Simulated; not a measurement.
**AlGaHO+ (triplet): correlated methods under varied settings**

Aim: run AlGaHO+ (triplet) at one geometry under a spread of methods and options, and see what each costs and gives.

The runs use an electronic-structure code, Gaussian basis; the settings change from run to run.

28 further runs of the same task are left out: 1 for a known fault of the program, 11 that didn't finish, 16 set aside as unsound or not needed.

## (1) The geometry

The geometry is a PBE0/def2-TZVP stationary point (not a proven minimum) of the parent state, kept for this charge and spin. No spin-orbit coupling is included. The filled d shell of Ga may be among the frozen orbitals whatever the setting's name suggests; the logs give the count.

4 atoms, charge 1, spin multiplicity 3.

Atoms are counted from 1 here; the program's logs count them from 0.

Bond lengths: Ga1–Al2 2.313 Å, Al2–O3 1.646 Å, O3–H4 0.946 Å. Angles: Ga1–Al2–O3 180.0°, Al2–O3–H4 180.0°.

## (2) MP2 on UHF/6-31G

in.yaml reads:

```yaml
crystal:
  periodic: [false, false, false]
  atoms:
    - {symbol: Ga, position_ang: [0.000000, 0.000000, -2.794000]}
    - {symbol: Al, position_ang: [0.000000, 0.000000, -0.481200]}
    - {symbol: O, position_ang: [0.000000, 0.000000, 1.164800]}
    - {symbol: H, position_ang: [0.000000, 0.000000, 2.110400]}
basis:
  gaussian: {orbitals: 6-31G}
total_charge: 1
magnetization: {spin_polarized: true, initial_magnetization: 2}
correlation: {method: mp2, electrons: all}
output: {forces: true}
```

Started as:

```sh
$ dft run in.yaml --threads 1 --pin off --events-out ev --progress --plain --max-ram 2393MiB
```

Log:

```text
Functional definition: HF
  name "HF"
  cite "Fock, Z. Phys. 61, 126 (1930) doi:10.1007/BF01340294"
  parent pbe
  exchange = exact_x
  correlation = 0
495 factors; integrals over basis functions are off by at most 2.9e-4 eV
mean field evaluation 1: about -60942.3329 eV, gradient 4.8e1 eV
mean field evaluation 2: about -60942.3775 eV, gradient 4.8e1 eV
mean field evaluation 4: about -60953.0343 eV, gradient 4.5e0 eV
mean field evaluation 8: about -60953.3882 eV, gradient 4.2e-1 eV
mean field evaluation 16: about -60953.3981 eV, gradient 1.4e-6 eV
mean field evaluation 32: about -60949.6282 eV, gradient 5.3e-2 eV
mean field evaluation 64: about -60952.3493 eV, gradient 5.1e0 eV
mean field evaluation 96: about -60945.4372 eV, gradient 2.1e1 eV
mean field evaluation 128: about -60946.6896 eV, gradient 1.8e0 eV
mean field -60953.39805674 eV, -2239.9960628880 hartree, gradient 1.4e-6 eV, S^2 2.009125; 7 other end points of the search recorded, 0 dependent functions left out
reference -60953.39805674 eV, -2239.9960628880 hartree; 27, 25 occupied and 26, 28 virtual orbitals, 495 factors
second order -10.39590369 eV of doubles, -0.00000000 eV of singles
the calculation of the forces begins
Total energy: -60963.79396043 eV, -2240.3781053021 hartree
Atom 0 at     0.000000     0.000000    -2.794000 Å, force    -0.000000    -0.000000    -1.865723 eV/Å
Atom 1 at     0.000000     0.000000    -0.481200 Å, force     0.000000     0.000000     1.641248 eV/Å
Atom 2 at     0.000000     0.000000     1.164800 Å, force     0.000000    -0.000000    -0.652609 eV/Å
Atom 3 at     0.000000     0.000000     2.110400 Å, force    -0.000000    -0.000000     0.877085 eV/Å
Dipole moment:    -0.000000    -0.000000     0.311250 e Å
```

It took 4.1 s on 1 thread of Arm Neoverse V2, shared host.

From the report: ⟨S²⟩ of the determinant 2.009 (pure triplet: 2.00).

## (3) HF/cc-pVDZ

in.yaml: that of step 2 with these lines changed.

```diff
@@ -8,6 +8,7 @@
 basis:
-  gaussian: {orbitals: 6-31G}
+  gaussian: {orbitals: cc-pVDZ}
 total_charge: 1
 magnetization: {spin_polarized: true, initial_magnetization: 2}
-correlation: {method: mp2, electrons: all}
-output: {forces: true}
+hamiltonian: {xc: hf}
+scf: {lower_state_search: light}
+output: {forces: true, orbitals: {seedname: orbitals}}
```

Same command.

Log, shortened:

```text
Functional definition: HF
  name "HF"
  cite "Fock, Z. Phys. 61, 126 (1930) doi:10.1007/BF01340294"
  parent pbe
[...]
677 factors; integrals over basis functions are off by at most 1.4e-3 eV
[...]
mean field -60962.88850271 eV, -2240.3448303446 hartree, gradient 1.5e-5 eV, S^2 2.016366; 2 other end points of the search recorded, 0 dependent functions left out
[...]
reference -60962.88850271 eV, -2240.3448303446 hartree; 27, 25 occupied and 37, 39 virtual orbitals, 677 factors
Total energy: -60962.88850271 eV, -2240.3448303446 hartree
Atom 0 at     0.000000     0.000000    -2.794000 Å, force     0.000000     0.000000    -1.666373 eV/Å
Atom 1 at     0.000000     0.000000    -0.481200 Å, force     0.000000    -0.000000     2.318990 eV/Å
Atom 2 at     0.000000     0.000000     1.164800 Å, force     0.000000     0.000000    -0.390028 eV/Å
Atom 3 at     0.000000     0.000000     2.110400 Å, force     0.000000     0.000000    -0.262590 eV/Å
Dipole moment:    -0.000000    -0.000000     0.191528 e Å
```

It took 2.5 s on 1 thread of Arm Neoverse V2, shared host.

From the report: ⟨S²⟩ of the determinant 2.016 (pure triplet: 2.00).

## (4) MP2 on UHF/cc-pVDZ

in.yaml: that of step 3 with these lines changed.

```diff
@@ -8,7 +8,5 @@
 basis:
-  gaussian: {orbitals: cc-pVDZ}
+  gaussian: {orbitals: cc-pVDZ, point_charges: [{charge: -1.00, position_ang: [4.353, 0.383, 0.701]}]}
 total_charge: 1
 magnetization: {spin_polarized: true, initial_magnetization: 2}
-hamiltonian: {xc: hf}
-scf: {lower_state_search: light}
-output: {forces: true, orbitals: {seedname: orbitals}}
+correlation: {method: mp2, electrons: valence}
```

The command is unchanged.

Log, shortened:

```text
Functional definition: HF
  name "HF"
  cite "Fock, Z. Phys. 61, 126 (1930) doi:10.1007/BF01340294"
  parent pbe
[...]
677 factors; integrals over basis functions are off by at most 1.4e-3 eV
[...]
mean field -60965.88377653 eV, -2240.4549046272 hartree, gradient 2.3e-6 eV, S^2 2.014953; 5 other end points of the search recorded, 0 dependent functions left out
15 core orbitals not correlated: weight in the atoms' cores, before any rotation towards them, 1.000 or more for the frozen orbitals, at most 0.000 for the correlated occupied ones
reference -60965.88377653 eV, -2240.4549046272 hartree; 12, 10 occupied and 37, 39 virtual orbitals, 677 factors
second order -7.26904678 eV of doubles, -0.00000000 eV of singles
Total energy: -60973.15282331 eV, -2240.7220371693 hartree
```

Run time: 3.3 s. Hardware: 1 thread of Arm Neoverse V2, shared host.

From the report: ⟨S²⟩ of the determinant 2.015 (pure triplet: 2.00).

## (5) MP2 on UHF/cc-pVDZ

in.yaml: that of step 4 with these lines changed.

```diff
@@ -8,3 +8,3 @@
 basis:
-  gaussian: {orbitals: cc-pVDZ, point_charges: [{charge: -1.00, position_ang: [4.353, 0.383, 0.701]}]}
+  gaussian: {orbitals: cc-pVDZ}
 total_charge: 1
@@ -12 +12,3 @@
 correlation: {method: mp2, electrons: valence}
+scf: {lower_state_search: off}
+output: {forces: true}
```

Same command.

Log, shortened:

```text
Functional definition: HF
  name "HF"
  cite "Fock, Z. Phys. 61, 126 (1930) doi:10.1007/BF01340294"
  parent pbe
[...]
677 factors; integrals over basis functions are off by at most 1.4e-3 eV
[...]
mean field -60962.88850271 eV, -2240.3448303446 hartree, gradient 7.2e-6 eV, S^2 2.016366; 0 other end points of the search recorded, 0 dependent functions left out
15 core orbitals not correlated: weight in the atoms' cores, before any rotation towards them, 1.000 or more for the frozen orbitals, at most 0.000 for the correlated occupied ones
reference -60962.88850271 eV, -2240.3448303446 hartree; 12, 10 occupied and 37, 39 virtual orbitals, 677 factors
second order -7.26852839 eV of doubles, -0.00000000 eV of singles
[...]
Total energy: -60970.15703110 eV, -2240.6119438362 hartree
Atom 0 at     0.000000     0.000000    -2.794000 Å, force     0.000000    -0.000000    -1.753076 eV/Å
Atom 1 at     0.000000     0.000000    -0.481200 Å, force    -0.000000     0.000000     1.715375 eV/Å
Atom 2 at     0.000000     0.000000     1.164800 Å, force     0.000000    -0.000000    -0.751942 eV/Å
Atom 3 at     0.000000     0.000000     2.110400 Å, force    -0.000000     0.000000     0.789643 eV/Å
Dipole moment:    -0.000000    -0.000000     0.288429 e Å
Checks for a lower state left out: starts, cluster_reference, orbital_swaps, neighbouring_geometries, increment
```

Wall time 2.1 s (1 thread of Arm Neoverse V2, shared host).

From the report: ⟨S²⟩ of the determinant 2.016 (pure triplet: 2.00).

## (6) CCSD on ROHF/6-31G

in.yaml reads:

```yaml
crystal:
  periodic: [false, false, false]
  atoms:
    - {symbol: Ga, position_ang: [0.000000, 0.000000, -2.794000]}
    - {symbol: Al, position_ang: [0.000000, 0.000000, -0.481200]}
    - {symbol: O, position_ang: [0.000000, 0.000000, 1.164800]}
    - {symbol: H, position_ang: [0.000000, 0.000000, 2.110400]}
basis:
  gaussian: {orbitals: 6-31G}
total_charge: 1
magnetization: {spin_polarized: false, initial_magnetization: 2}
correlation: {method: ccsd, electrons: valence, diis_vectors: 12}
accuracy: high
scf: {omitted_lower_state_checks: [cluster_reference]}
```

Same command.

Log, shortened:

```text
Functional definition: HF
  name "HF"
  cite "Fock, Z. Phys. 61, 126 (1930) doi:10.1007/BF01340294"
  parent pbe
[...]
902 factors; integrals over basis functions are off by at most 4.7e-9 eV
[...]
mean field -60953.35182943 eV, -2239.9943640656 hartree, gradient 2.8e-8 eV, S^2 2.000000; 9 other end points of the search recorded, 0 dependent functions left out
15 core orbitals not correlated: weight in the atoms' cores, before any rotation towards them, 1.000 or more for the frozen orbitals, at most 0.000 for the correlated occupied ones
reference -60953.35182943 eV, -2239.9943640656 hartree; 12, 10 occupied and 26, 28 virtual orbitals, 902 factors
second order -8.94122467 eV of doubles, -0.02275927 eV of singles
cycle   1  -8.46004780 eV  change    5.0e-1 eV  update   1.0e-1
[...]
cycle  23  -8.89492723 eV  change  -2.8e-10 eV  update  8.8e-10
Total energy: -60962.24675666 eV, -2240.3212466123 hartree
Checks for a lower state left out: cluster_reference
```

It took 5.5 s on 1 thread of Arm Neoverse V2, shared host.

From the report: correlation -8.8949 eV; T1 0.024; largest double amplitude 0.08.

## (7) CCSD/cc-pVDZ

in.yaml reads:

```yaml
crystal:
  periodic: [false, false, false]
  atoms:
    - {symbol: Ga, position_ang: [0.000000, 0.000000, -2.794000]}
    - {symbol: Al, position_ang: [0.000000, 0.000000, -0.481200]}
    - {symbol: O, position_ang: [0.000000, 0.000000, 1.164800]}
    - {symbol: H, position_ang: [0.000000, 0.000000, 2.110400]}
basis:
  gaussian: {orbitals: cc-pVDZ}
total_charge: 1
magnetization: {spin_polarized: true, initial_magnetization: 2}
hamiltonian: {xc: {name: PBE}}
correlation: {method: ccsd, electrons: outside_noble_gas}
scf: {lower_state_search: light}
```

The command is unchanged.

Log, shortened:

```text
Functional definition: PBE
  name "PBE"
  cite "Perdew, Burke & Ernzerhof, Phys. Rev. Lett. 77, 3865 (1996) doi:10.1103/PhysRevLett.77.3865"
  parent pbe
[...]
677 factors; integrals over basis functions are off by at most 1.4e-3 eV
[...]
mean field -61015.53626142 eV, -2242.2795997911 hartree, gradient 5.0e-6 eV, S^2 2.004494; 7 other end points of the search recorded, 0 dependent functions left out
20 core orbitals not correlated, not the lowest: weight in the atoms' cores, before any rotation towards them, 0.998 or more for the frozen orbitals, at most 0.000 for the correlated occupied ones
reference -60961.82880673 eV, -2240.3058872355 hartree; 7, 5 occupied and 37, 39 virtual orbitals, 677 factors
second order -7.36654762 eV of doubles, -0.44485192 eV of singles
cycle   1  -7.54379142 eV  change    2.5e-1 eV  update   1.1e-1
[...]
cycle  12  -7.93786369 eV  change   -6.9e-6 eV  update   4.5e-6
Total energy: -60969.76667042 eV, -2240.5975983457 hartree
```

Run time: 13 s. Hardware: 1 thread of Arm Neoverse V2, shared host.

From the report: ⟨S²⟩ of the determinant 2.004 (pure triplet: 2.00); correlation -7.9379 eV; T1 0.032; largest double amplitude 0.08. The orbitals are Kohn-Sham ones, so correlation energy and T1 don't compare with those on Hartree-Fock orbitals.

## (8) BCCD on UHF/6-31G

in.yaml: that of step 7 with these lines changed.

```diff
@@ -8,7 +8,6 @@
 basis:
-  gaussian: {orbitals: cc-pVDZ}
+  gaussian: {orbitals: 6-31G}
 total_charge: 1
 magnetization: {spin_polarized: true, initial_magnetization: 2}
-hamiltonian: {xc: {name: PBE}}
-correlation: {method: ccsd, electrons: outside_noble_gas}
-scf: {lower_state_search: light}
+hamiltonian: {pseudopotentials: {relativity: scalar}}
+correlation: {method: bccd, electrons: outside_noble_gas}
```

Launched as before.

Log, shortened:

```text
Functional definition: HF
  name "HF"
  cite "Fock, Z. Phys. 61, 126 (1930) doi:10.1007/BF01340294"
  parent pbe
[...]
499 factors; integrals over basis functions are off by at most 2.8e-4 eV
[...]
mean field -61379.88712561 eV, -2255.6692470842 hartree, gradient 2.0e-6 eV, S^2 2.010470; 9 other end points of the search recorded, 0 dependent functions left out
determinant -61379.88712561 eV, -2255.6692470842 hartree, with singles and doubles -61384.57218271 eV, -2255.8414197570 hartree
determinant -61377.10960671 eV, -2255.5671751474 hartree, with singles and doubles -61381.83984277 eV, -2255.7410081164 hartree
determinant -61376.91809792 eV, -2255.5601373293 hartree, with singles and doubles -61381.76965636 eV, -2255.7384288135 hartree
determinant -61376.23976554 eV, -2255.5352090739 hartree, with singles and doubles -61380.62422744 eV, -2255.6963350770 hartree
determinant -61376.09153297 eV, -2255.5297616276 hartree, with singles and doubles -61380.48472495 eV, -2255.6912084550 hartree
20 core orbitals not correlated, not the lowest: weight in the atoms' cores, before any rotation towards them, 0.998 or more for the frozen orbitals, at most 0.001 for the correlated occupied ones
reference -61379.88712561 eV, -2255.6692470842 hartree; 7, 5 occupied and 26, 28 virtual orbitals, 499 factors
second order -4.34784417 eV of doubles, -0.00000000 eV of singles
cycle   1  -4.66204369 eV  change   -5.8e-2 eV  update   2.8e-2
[...]
cycle  10  -4.67884088 eV  change    3.8e-6 eV  update   1.1e-5
Total energy: -61384.56596649 eV, -2255.8411913153 hartree
Relativity: scalar
```

Wall time 7.5 s (1 thread of Arm Neoverse V2, shared host).

From the report: ⟨S²⟩ of the determinant 2.010 (pure triplet: 2.00); correlation -4.6788 eV; largest double amplitude 0.09.

## (9) HF/STO-3G

in.yaml: that of step 8 with these lines changed.

```diff
@@ -8,6 +8,7 @@
 basis:
-  gaussian: {orbitals: 6-31G}
+  gaussian: {orbitals: STO-3G}
 total_charge: 1
 magnetization: {spin_polarized: true, initial_magnetization: 2}
-hamiltonian: {pseudopotentials: {relativity: scalar}}
-correlation: {method: bccd, electrons: outside_noble_gas}
+hamiltonian: {xc: hf}
+scf: {lower_state_search: light}
+output: {orbitals: {seedname: orbitals}}
```

Same command.

Log, shortened:

```text
Functional definition: HF
  name "HF"
  cite "Fock, Z. Phys. 61, 126 (1930) doi:10.1007/BF01340294"
  parent pbe
[...]
347 factors; integrals over basis functions are off by at most 1.1e-4 eV
[...]
mean field -60253.65065136 eV, -2214.2808200464 hartree, gradient 2.4e-6 eV, S^2 3.000931; 8 other end points of the search recorded, 0 dependent functions left out
reference -60253.65065136 eV, -2214.2808200464 hartree; 27, 25 occupied and 6, 8 virtual orbitals, 347 factors
Total energy: -60253.65065136 eV, -2214.2808200464 hartree
```

It took 2.1 s on 1 thread of Arm Neoverse V2, shared host.

From the report: ⟨S²⟩ of the determinant 3.001 (pure triplet: 2.00). The determinant is far from a pure spin state, so its energy mixes those of several spin states (harmless only where they are near-degenerate, as at dissociation).

## (10) BCCD/6-31G

in.yaml: that of step 9 with these lines changed.

```diff
@@ -8,7 +8,6 @@
 basis:
-  gaussian: {orbitals: STO-3G}
+  gaussian: {orbitals: 6-31G}
 total_charge: 1
 magnetization: {spin_polarized: true, initial_magnetization: 2}
-hamiltonian: {xc: hf}
-scf: {lower_state_search: light}
-output: {orbitals: {seedname: orbitals}}
+hamiltonian: {xc: {name: PBE}}
+correlation: {method: bccd, electrons: outside_noble_gas, diis_vectors: 2}
```

The command is unchanged.

Log, shortened:

```text
Functional definition: PBE
  name "PBE"
  cite "Perdew, Burke & Ernzerhof, Phys. Rev. Lett. 77, 3865 (1996) doi:10.1103/PhysRevLett.77.3865"
  parent pbe
[...]
495 factors; integrals over basis functions are off by at most 2.9e-4 eV
[...]
mean field -61005.44677881 eV, -2241.9088181442 hartree, gradient 5.8e-6 eV, S^2 2.004011; 10 other end points of the search recorded, 0 dependent functions left out
20 core orbitals not correlated, not the lowest: weight in the atoms' cores, before any rotation towards them, 0.997 or more for the frozen orbitals, at most 0.001 for the correlated occupied ones
reference -60952.40824107 eV, -2239.9596878332 hartree; 7, 5 occupied and 26, 28 virtual orbitals, 495 factors
second order -4.98229683 eV of doubles, -0.51720721 eV of singles
cycle   1  -5.06611667 eV  change    4.1e-1 eV  update   1.3e-1
[...]
cycle  15  -5.42832459 eV  change   -1.1e-5 eV  update   1.0e-5
Total energy: -60957.83656566 eV, -2240.1591750823 hartree
```

Wall time 9 s (1 thread of Arm Neoverse V2, shared host).

From the report: ⟨S²⟩ of the determinant 2.004 (pure triplet: 2.00); correlation -5.4283 eV; largest double amplitude 0.08.

## (11) All runs side by side

Where basis and cores are those of an earlier UCCSDT(Q)/cc-pVDZ run (-60970.4424 eV), and the state is the same kind, the miss against it is given.

| level | correlated | functions | energy (eV) | from UCCSDT(Q) (meV) | time |
| --- | --- | --- | --- | --- | --- |
| MP2 on UHF/6-31G | all | 53 | -60963.7940 |  | 4.1 s |
| HF/cc-pVDZ |  | 64 | -60962.8885 | 7553.9 | 2.5 s |
| MP2 on UHF/cc-pVDZ (beside a point charge) | valence | 64 | -60973.1528 |  | 3.3 s |
| MP2 on UHF/cc-pVDZ | valence | 64 | -60970.1570 |  | 2.1 s |
| CCSD on ROHF/6-31G | valence | 53 | -60962.2468 |  | 5.5 s |
| CCSD/cc-pVDZ (on PBE orbitals) | outside noble gas | 64 | -60969.7667 | 675.8 | 13 s |
| BCCD on UHF/6-31G (relativity set) | outside noble gas | 53 | -61384.5660 |  | 7.5 s |
| HF/STO-3G |  | 33 | -60253.6507 |  | 2.1 s |
| BCCD/6-31G (on PBE orbitals) | outside noble gas | 53 | -60957.8366 |  | 9 s |

## (12) Results

| quantity | value |
| --- | --- |
| runs | 9 |
| quickest | HF/STO-3G, 2.1 s |
| slowest | CCSD/cc-pVDZ (on PBE orbitals), 13 s |

Total energies in different bases, with other cores or another treatment of relativity can't be set against each other. CCSD/cc-pVDZ (on PBE orbitals) took 6 times as long as HF/STO-3G; the jobs differ in more than the method. Hartree-Fock, CASSCF and CASCI lack dynamic correlation by design. Cores frozen from Kohn-Sham orbitals shift the total energy.
